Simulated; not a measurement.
# InSe: response to strain, part 2 of 2

Aim: deform InSe (equal xy, yz and zx engineering shear strains of +2 %) and compute stress, forces and field gradients with LAPW, PAW and all-electron datasets made for the crystal.

DFT PBEsol; a database cell (COD). «Crystal datasets» are all-electron PAW datasets made for this crystal.

## (5) All-electron PAW on datasets made for the crystal

A COD entry behind a cell of this session may itself be a prediction, so a difference from it is no test against experiment.

Contents of input.yaml:

```yaml
crystal:
  lattice:
    - [2.0947133537, 1.257867033, 8.3482169999]
    - [-1.9052859469, 1.21786704, 8.3082170069]
    - [0.0600726933, -2.226233973, 8.2935759933]
  atoms:
    - { symbol: In, position: [0.0, 0.0, 0.0] }
    - { symbol: In, position: [0.1122, 0.1122, 0.1122] }
    - { symbol: Se, position: [0.6155, 0.6155, 0.6155] }
    - { symbol: Se, position: [0.83, 0.83, 0.83] }
kpoints:
  mp_grid: { grid: [7, 7, 7] }
scf:
  occupations: { method: fermi_dirac, width: 0.01 }
hamiltonian:
  xc: pbesol
  pseudopotentials: { kind: all_electron, datasets: crystal }
output:
  forces: true
  stress: true
  eigenvalues: true
  efg: { contact_densities: true }
```

The run is started by

```console
$ dft run input.yaml --threads 1 --pin off --max-ram 6144MiB --backend cpu --events-out ev --progress --plain --runs-dir out
```

Standard output:

```text
basis.fft_grid_basis auto: the FFT boxes are laid along the combinations [[1, -1, 0], [0, 1, -1], [0, 0, 1]] of the cell's own vectors, 4.000, 3.965 and 8.587 Å long. The dense box has 24×24×45 points. Along the cell's own vectors, as sized, it would have 45×45×45, 3.52 times as many. basis.fft_grid_basis: typed keeps the cell's own vectors: state it where this run's energies or levels are differenced outside the engine with another run's, or held beside a run that keeps those vectors.
hamiltonian.pseudopotentials.datasets: crystal makes datasets for this crystal and solves the spheres of its atoms anew in each pass: cutoff 240.0 eV, the density's 960.0 eV; for an error of 0.50 meV an atom under PBE, 2.0 meV for the cell; an energy difference from a run of another recipe may be off by several times the error for the cell, under r2SCAN by more, where some 0.1 meV an atom stays at smaller errors; Se in spheres of 1.233 Å, 6 of its electrons in bands, 10 on its site; In in spheres of 1.376 Å, 13 of its electrons in bands, 8 on its site; only band paths and densities of states list, in semicore columns, the levels of the semicore shells that are solved separately: 3d of Se, 4s of In, 4p of In
In: output.efg is read without spin–orbit coupling, which moves field gradients at and beside such atoms by some per cent and up to a factor of two; PAW files take it under magnetization.noncollinear and magnetization.spin_orbit
Engine: dft
Pseudopotentials: kind: all_electron
Pseudopotential: In, paw, valence charge 21, recommended cutoff 240 eV (normal), Koelling and Harmon's equation, gaussian nucleus
Pseudopotential: Se, paw, valence charge 16, recommended cutoff 240 eV (normal), Koelling and Harmon's equation, gaussian nucleus
Functional definition: PBEsol
  exchange = pbesol_x
  correlation = pbesol_c
Crystal: 4 atoms, lattice volume = 115.205 Å³
Basis set: ecut = 240 eV, 947 PW (Γ), FFT grids on a1−a2, a2−a3, a3, exchange–correlation on 48×48×90 points (8 copies of the dense FFT grid, shifted against one another)
Bands: 23, of which v1, the nominal top of the filled ones, is band 19 counted from 1 (18 counted from 0)
Symmetry: 1 space group operations
Space group: P1 (ITA 1), of the structure as read, at distance tolerance 4.9e-5 Å
k-points: 172 of 343 (time reversal used)
Non-local potential: In, projectors of the file, l = 0: 1, l = 1: 1, l = 2: 2
Non-local potential: Se, projectors of the file, l = 0: 1, l = 1: 1
PAW form: soft (Blöchl's): semilocal exchange-correlation on the pseudo side does not see the compensation charge
PAW one-centre angular grid: In, 590 points (default); XC on its mesh's 1869 points in the sphere
PAW one-centre angular grid: Se, 110 points (default); XC on its mesh's 1867 points in the sphere
Initial density: superposition of atomic densities (neutral atoms: chi_scale 0, normalization atom)
Initial wavefunctions: pseudopotential atomic-orbital guess
Functional: x = pbesol(κ = 0.804, μ = 0.12345679012345678), c = pbesol(β = 0.046)
iter 1 solved again at ethr=4.52e-3 eV; its pass at ethr=1.00e-1 eV (dr2=1.72e0 eV) is discarded
SCF iter   1: F=—  HF=-452111.039807 eV  |F-HF|=—  |Δ(HF+E_count)|=         —  Δρ=2.74e-2  dr2=1.70e0  ethr=4.52e-3  ⟨swp⟩=3.4  Hψ=19898  notcnv=0
preconditioner: auto → Resta (q_TF=auto, 2.268 Å⁻¹)  ε∞=3.8  [insulator: Δε(μ)=0.789 eV  Ē_g=12.794 eV  σ=0.010 eV  W_gap=1.00  n_scr=30 (ndim 8)  ℏωp=21.3 eV  f_vac=0.004  D(μ)=0.00/eV (n_scr^D=0)  ε∞_Penn≈3.8]
SCF iter   2: F=—  HF=-452110.696454 eV  |F-HF|=—  |Δ(HF+E_count)|=   3.43e-1  Δρ=1.34e-2  dr2=2.44e-1  ethr=4.47e-3  ⟨swp⟩=3.1  Hψ=9180  notcnv=0  defer=6
SCF iter   3: F=—  HF=-452110.649624 eV  |F-HF|=—  |Δ(HF+E_count)|=   4.68e-2  Δρ=5.03e-3  dr2=3.47e-2  ethr=6.42e-4  ⟨swp⟩=3.0  Hψ=9692  notcnv=0  defer=30
iter 4 solved again at ethr=5.49e-6 eV; its pass at ethr=9.13e-5 eV (dr2=2.09e-3 eV) is discarded
SCF iter   4: F=—  HF=-452110.649629 eV  |F-HF|=—  |Δ(HF+E_count)|=   4.72e-6  Δρ=1.28e-3  dr2=2.13e-3  ethr=5.49e-6  ⟨swp⟩=2.7  Hψ=19059  notcnv=0  defer=102
SCF iter   5: F=—  HF=-452110.650098 eV  |F-HF|=—  |Δ(HF+E_count)|=   4.69e-4  Δρ=5.39e-4  dr2=4.31e-4  ethr=5.49e-6  ⟨swp⟩=3.5  Hψ=8514  notcnv=0  defer=84
SCF iter   6: F=—  HF=-452110.650458 eV  |F-HF|=—  |Δ(HF+E_count)|=   3.60e-4  Δρ=1.99e-4  dr2=6.67e-5  ethr=1.13e-6  ⟨swp⟩=3.3  Hψ=10037  notcnv=0  defer=48
SCF iter   7: F=—  HF=-452110.650456 eV  |F-HF|=—  |Δ(HF+E_count)|=   1.85e-6  Δρ=6.30e-5  dr2=5.30e-6  ethr=1.75e-7  ⟨swp⟩=3.2  Hψ=10718  notcnv=0  defer=32
SCF iter   8: F=—  HF=-452110.650455 eV  |F-HF|=—  |Δ(HF+E_count)|=   6.34e-7  Δρ=2.47e-5  dr2=1.34e-6  ethr=1.39e-8  ⟨swp⟩=3.2  Hψ=10268  notcnv=0  defer=34
SCF iter   9: F=—  HF=-452110.650457 eV  |F-HF|=—  |Δ(HF+E_count)|=   2.03e-6  Δρ=9.35e-6  dr2=1.48e-7  ethr=3.53e-9  ⟨swp⟩=3.1  Hψ=9773  notcnv=0  defer=17
SCF iter  10: F=-452110.650458 eV  HF=-452110.650458 eV  |F-HF|=5.47e-9  |Δ(HF+E_count)|=   1.36e-7  Δρ=2.12e-6  dr2=6.88e-9  ethr=3.90e-10  ⟨swp⟩=3.1  Hψ=8467  notcnv=0  defer=12
SCF 1 converged in 10 iterations: F = -452110.650456 eV  dr2 = 6.88e-9
  Residual-converged pass: ⟨swp⟩=3.1  Hψ=10092  notcnv=0  max |occ|·‖R‖ = 6.6e-6 eV (tolerance 6.7e-6 eV)  dr2=7.15e-9  dr2_onsite=2.82e-9  max |Δocc| = 6.3e-20
SCF converged after 10 iterations
Free energy (F): -452110.650456 eV
Harris-Foulkes:  -452110.650456 eV  (|F-HF|=5.47e-9)
Internal energy: -452110.650456 eV  (E = F + TS)
E sigma→0 (E₀):  -452110.650456 eV
Past the cutoff: the bands carry plane waves up to 1.75 times it, of which those up to 1.5 times it add -0.000310 eV an atom, each by itself; the spheres take 0.000476 eV an atom off the energy for waves past 1.75 times it
By the cutoff:   a pressure is off by up to 0.008 GPa (1.2 times the spheres' own share and the shells' term, over an atom's volume, and 0.004 GPa: a bound that held against runs at twice the plane waves)
Past the cutoffs: a stress includes 0.0024 GPa for waves and charges beyond them, in addition to the slope of what the spheres take
In the spheres:  the bands' charges fall short by 1.1e-6 e at most (sound up to 1e-3), those of shells solved beside the bands by 4.2e-8 e (sound up to 5e-4)
Fermi energy:    9.292946 eV
--- Per-component energies (eV) ---
  The terms above E_closure are by the made datasets' own strengths, without shells solved beside the bands.
--- Forces (eV/Å), atoms counted from 1 ---
  atom   1  In    -0.02235462    -0.10855723     0.15565310
  atom   2  In     0.18508482     0.10013757    -0.17124577
  atom   3  Se     0.05455052     0.14390039    -0.01105927
  atom   4  Se    -0.21728227    -0.13548085     0.02665328
  max |Σ_I F_I| component: 1.55e-6 eV/Å
--- Stress (GPa, compression-positive) ---
        0.494977      -0.684698      -0.751760
       -0.684698       0.546230      -0.729072
       -0.751760      -0.729072      -0.079535
  P = ⅓ Tr σ = 0.3206 GPa (3.206 kbar)
  It holds what live shells' own plane waves past their cutoff add
--- PAW observables at the nuclei: V_zz in 10²¹ V/m², potentials from the cell's mean, atoms counted from 1 ---
  atom   1  In V_zz =   -10.514146   η = 0.2197   by run symmetry: allowed
            electrostatic potential = -7933.967193 V   contact ρ = 1131295.758209 e/Å³
  atom   2  In V_zz =   -10.684259   η = 0.3704   by run symmetry: allowed
            electrostatic potential = -7933.967766 V   contact ρ = 1131295.769187 e/Å³
  atom   3  Se V_zz =    -6.136494   η = 0.3001   by run symmetry: allowed
            electrostatic potential = -4708.237982 V   contact ρ = 262471.934161 e/Å³
  atom   4  Se V_zz =    -6.511377   η = 0.1624   by run symmetry: allowed
            electrostatic potential = -4708.235897 V   contact ρ = 262471.716026 e/Å³
--- Band table (eV; the first three rows and the last of 172) ---
  k-point 0: bands = ["-5.6666", "-5.4802", "-5.4791", "-5.3997", "-5.3936", "-5.3818", "-5.3767", "-5.2136", "-5.2065", "-5.1977", "-4.5267", "-4.0538", "2.6768", "5.6538", "7.4763", "7.7204", "7.7726", "7.8657", "7.9526", "10.8173"]
  k-point 1: bands = ["-5.6737", "-5.5564", "-5.4885", "-5.4712", "-5.3854", "-5.3808", "-5.3684", "-5.2446", "-5.2083", "-5.1359", "-4.2924", "-3.8664", "2.8325", "5.2412", "6.5631", "7.3444", "7.5075", "7.6864", "7.9979", "11.1559"]
  k-point 2: bands = ["-5.7469", "-5.6290", "-5.5977", "-5.4726", "-5.3976", "-5.3487", "-5.3390", "-5.2619", "-5.2111", "-5.0800", "-3.7737", "-3.4407", "3.0335", "4.2964", "5.3032", "7.0101", "7.0656", "7.2432", "8.0501", "10.7655"]
  k-point 171: bands = ["-5.8120", "-5.7057", "-5.5988", "-5.4748", "-5.4060", "-5.3273", "-5.3128", "-5.2722", "-5.2125", "-5.0502", "-3.3214", "-3.1117", "2.6364", "3.5531", "5.5035", "6.5902", "6.7866", "7.0446", "7.3829", "10.5157"]
```

Run time: 56 s. Hardware: 1 thread of Intel Xeon 6975P-C (Granite Rapids), shared host; peak memory 1.7 GiB.

Result: pressure 0.32 GPa; gap on the k mesh 0.65 eV (an odd mesh misses the zone boundary); largest force 0.271 eV/Å; Vzz In1 -10.51 (η = 0.22), In2 -10.68 (η = 0.37), Se3 -6.14 (η = 0.30), Se4 -6.51 (η = 0.16) (10²¹ V/m²).

## (6) Side by side

Stress (GPa, compression positive):

```
          method    xx    yy     zz     yz     xz     xy
            LAPW  0.50  0.55  -0.08  -0.73  -0.75  -0.68
             PAW  0.49  0.54  -0.09  -0.73  -0.75  -0.69
crystal datasets  0.49  0.55  -0.08  -0.73  -0.75  -0.68
```

Forces (eV/Å):

```
atom  LAPW x  LAPW y  LAPW z   PAW x   PAW y   PAW z  crystal datasets x  crystal datasets y  crystal datasets z
 In1  -0.022  -0.109   0.156  -0.022  -0.109   0.155              -0.022              -0.109               0.156
 In2   0.185   0.100  -0.171   0.185   0.100  -0.171               0.185               0.100              -0.171
 Se3   0.055   0.144  -0.011   0.055   0.144  -0.010               0.055               0.144              -0.011
 Se4  -0.217  -0.135   0.026  -0.217  -0.136   0.025              -0.217              -0.135               0.027
```

```
          method  pressure (GPa)  gap on the k mesh (eV)  largest force (eV/Å)  Vzz In1 (10²¹ V/m²)  Vzz In2 (10²¹ V/m²)  Vzz Se3 (10²¹ V/m²)  SCF cycles, all passes
            LAPW            0.32                    0.65                 0.271                    –                    –                    –                      10
             PAW            0.31                    0.65                 0.271               -10.49               -10.66                -6.04                       7
crystal datasets            0.32                    0.65                 0.271               -10.51               -10.68                -6.14                      10
```

## (7) Outcome

This closing draws on all 2 parts.

| quantity | value |
| --- | --- |
| pressure | LAPW 0.32, PAW 0.31, crystal datasets 0.32 GPa |
| largest shear or deviatoric stress (LAPW) | 0.75 GPa |

What this shows: The largest part of the stress beyond the pressure is 0.75 GPa in size, in the xz component; the atoms are carried along and not relaxed. No run of the undeformed cell stands beside it, so the pressure holds what the given cell had before the change. PAW: stress within 0.01 GPa of LAPW, forces within 1 meV/Å. Crystal datasets: stress within 0.01 GPa of LAPW, forces within 1 meV/Å.
